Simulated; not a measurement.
Molecular dynamics of BW$_{8}$C$_{8}$Cl$_{3}$

input.yaml

```yaml
crystal:
  lattice:
    - [5.8014, 0.0, 0.0]
    - [-2.9007, 5.02416, 0.0]
    - [0.0, 0.0, 17.251885]
  atoms:
    - { symbol: W, position: [0.0, 0.0, 0.0579647] }
    - { symbol: C, position: [0.3333333, 0.1666667, 0.1401177] }
    - { symbol: W, position: [0.0, 0.0, 0.2222708] }
    - { symbol: C, position: [0.3333333, 0.1666667, 0.3044238] }
    - { symbol: W, position: [0.0, 0.5, 0.0579647] }
    - { symbol: C, position: [0.3333333, 0.6666667, 0.1401177] }
    - { symbol: W, position: [0.0, 0.5, 0.2222708] }
    - { symbol: C, position: [0.3333333, 0.6666667, 0.3044238] }
    - { symbol: W, position: [0.5, 0.0, 0.0579647] }
    - { symbol: C, position: [0.8333333, 0.1666667, 0.1401177] }
    - { symbol: W, position: [0.5, 0.0, 0.2222708] }
    - { symbol: C, position: [0.8333333, 0.1666667, 0.3044238] }
    - { symbol: W, position: [0.5, 0.5, 0.0579647] }
    - { symbol: C, position: [0.8333333, 0.6666667, 0.1401177] }
    - { symbol: W, position: [0.5, 0.5, 0.2222708] }
    - { symbol: C, position: [0.8333333, 0.6666667, 0.3044238] }
    - { symbol: B, position: [0.1162012, 0.4263242, 0.5665169] }
    - { symbol: Cl, position: [-0.1430356, 0.0978245, 0.5816457] }
    - { symbol: Cl, position: [0.4446951, 0.4955898, 0.5816457] }
    - { symbol: Cl, position: [0.0469443, 0.6855583, 0.5816457] }
basis:
  ecutwfc: 420.0
kpoints:
  mp_grid: { grid: [2, 2, 1] }
hamiltonian:
  xc: pbesol
  pseudopotentials: { kind: paw, paw: { folder: soft_1 } }
scf:
  occupations: { method: fermi_dirac, width: 0.15 }
  lower_state_search: "off"
md:
  timestep: 1
  n_steps: 430
  ensemble: nve
  initial_velocities: zero
  seed: 652964
  initial_site_velocities:
    - { site: 16, velocity: [0.009815, 0.0, -0.026967] }
    - { site: 17, velocity: [0.009815, 0.0, -0.026967] }
    - { site: 18, velocity: [0.009815, 0.0, -0.026967] }
    - { site: 19, velocity: [0.009815, 0.0, -0.026967] }
  constraints: [{ sites: [0, 4, 8, 12] }]
```

Command:

```bash
$ dft run input.yaml --threads 2 --pin off --max-ram 5120MiB --backend cpu --events-out ev --progress --plain --runs-dir out
```

It starts from an unrelaxed structure (largest force component 4.85 eV/Å).

Output, in part (step lines):

```
md step     0: t =     0.00 fs  T =  2417.7 K  F+E_penalty+E_count = -87354.43945733 eV  E_kin = 5.000113 eV  conserved = -87349.43934467 eV  (12 SCF iters)
md step     1: t =     1.00 fs  T =  2437.9 K  F+E_penalty+E_count = -87354.48124843 eV  E_kin = 5.041873 eV  conserved = -87349.43937550 eV  (8 SCF iters)
md step     2: t =     2.00 fs  T =  2497.8 K  F+E_penalty+E_count = -87354.60543172 eV  E_kin = 5.165952 eV  conserved = -87349.43947990 eV  (9 SCF iters)
md step     3: t =     3.00 fs  T =  2596.8 K  F+E_penalty+E_count = -87354.81029919 eV  E_kin = 5.370600 eV  conserved = -87349.43969914 eV  (9 SCF iters)
md step     4: t =     4.00 fs  T =  2733.0 K  F+E_penalty+E_count = -87355.09236420 eV  E_kin = 5.652260 eV  conserved = -87349.44010392 eV  (9 SCF iters)
md step     5: t =     5.00 fs  T =  2903.3 K  F+E_penalty+E_count = -87355.44535404 eV  E_kin = 6.004561 eV  conserved = -87349.44079324 eV  (5 SCF iters)
md step     6: t =     6.00 fs  T =  3102.7 K  F+E_penalty+E_count = -87355.85883872 eV  E_kin = 6.416971 eV  conserved = -87349.44186797 eV  (3 SCF iters)
md step     7: t =     7.00 fs  T =  3323.5 K  F+E_penalty+E_count = -87356.31685395 eV  E_kin = 6.873480 eV  conserved = -87349.44337398 eV  (4 SCF iters)
[... lines left out ...]
md step   430: t =   430.00 fs  T =  2846.4 K  F+E_penalty+E_count = -87355.33031651 eV  E_kin = 5.886832 eV  conserved = -87349.44348471 eV  (9 SCF iters)
```

The steps, from the saved trajectory:

| time (fs) | T (K) | potential energy less start (eV) | conserved less start (meV/atom) |
| --- | --- | --- | --- |
| 0.0 | 2418 | 0.000 | 0.00 |
| 14.0 | 4389 | -4.092 | -0.78 |
| 28.0 | 2916 | -1.033 | -0.09 |
| 42.0 | 3416 | -2.070 | -0.24 |
| 56.0 | 3411 | -2.059 | -0.22 |
| 70.0 | 3119 | -1.452 | -0.10 |
| 84.0 | 3881 | -3.037 | -0.56 |
| 98.0 | 2960 | -1.125 | -0.20 |
| 112.0 | 2906 | -1.018 | -0.41 |
| 126.0 | 2554 | -0.293 | -0.52 |
| 140.0 | 1492 | 1.911 | -0.16 |
| 154.0 | 2834 | -0.870 | -0.49 |
| 168.0 | 2896 | -1.002 | -0.59 |
| 182.0 | 1803 | 1.271 | -0.06 |
| 196.0 | 3009 | -1.234 | -0.60 |
| 210.0 | 1870 | 1.128 | -0.18 |
| 224.0 | 2672 | -0.533 | -0.32 |
| 238.0 | 3493 | -2.234 | -0.51 |
| 252.0 | 2778 | -0.753 | -0.43 |
| 266.0 | 3068 | -1.358 | -0.66 |
| 280.0 | 2580 | -0.342 | -0.34 |
| 294.0 | 3118 | -1.461 | -0.66 |
| 308.0 | 1959 | 0.943 | -0.27 |
| 322.0 | 1681 | 1.522 | -0.09 |
| 336.0 | 2315 | 0.206 | -0.33 |
| 350.0 | 2403 | 0.024 | -0.36 |
| 364.0 | 2943 | -1.094 | -0.34 |
| 378.0 | 2902 | -1.010 | -0.39 |
| 392.0 | 2699 | -0.589 | -0.39 |
| 406.0 | 3095 | -1.412 | -0.56 |
| 420.0 | 3246 | -1.723 | -0.48 |

The run went to its last step. The conserved energy stayed within 0.8 meV per atom of its start (net change -0.21 meV per atom), so the integration is sound. A run of 0.43 ps of so small a system gives no equilibrium averages. Limits of this set-up: coarse k mesh, thin slab, slab without dipole correction, no dispersion correction for a molecule that may bind weakly, PAW files made for another functional.

Mean squared displacements from the first frame to the last: W 0.02 Å², C 0.07 Å², B 24.10 Å², Cl 10.78 Å².

Last frame:

```xyz
20
Lattice="5.8014 0.0000 0.0000 -2.9007 5.0242 0.0000 0.0000 0.0000 17.2519" Properties=species:S:1:pos:R:3
W 0.000 0.000 1.000
C 1.573 0.580 2.462
W 0.007 -0.102 3.740
C 1.556 0.753 5.173
W -1.450 2.512 1.000
C -0.021 3.365 2.132
W -1.411 2.586 3.696
C -0.065 3.500 5.181
W 2.901 0.000 1.000
C 4.578 0.848 2.337
W 2.974 0.055 3.778
C 4.596 0.931 5.258
W 1.450 2.512 1.000
C 2.861 3.178 2.126
W 1.393 2.618 3.573
C 2.720 3.363 4.995
B 2.378 2.028 5.844
Cl -0.897 1.220 6.765
Cl 1.675 1.923 7.412
Cl -0.205 3.882 6.701
```

The run took 35 min on 2 threads of Arm Neoverse V2, with other jobs on the host, peak memory 1.1 GiB.
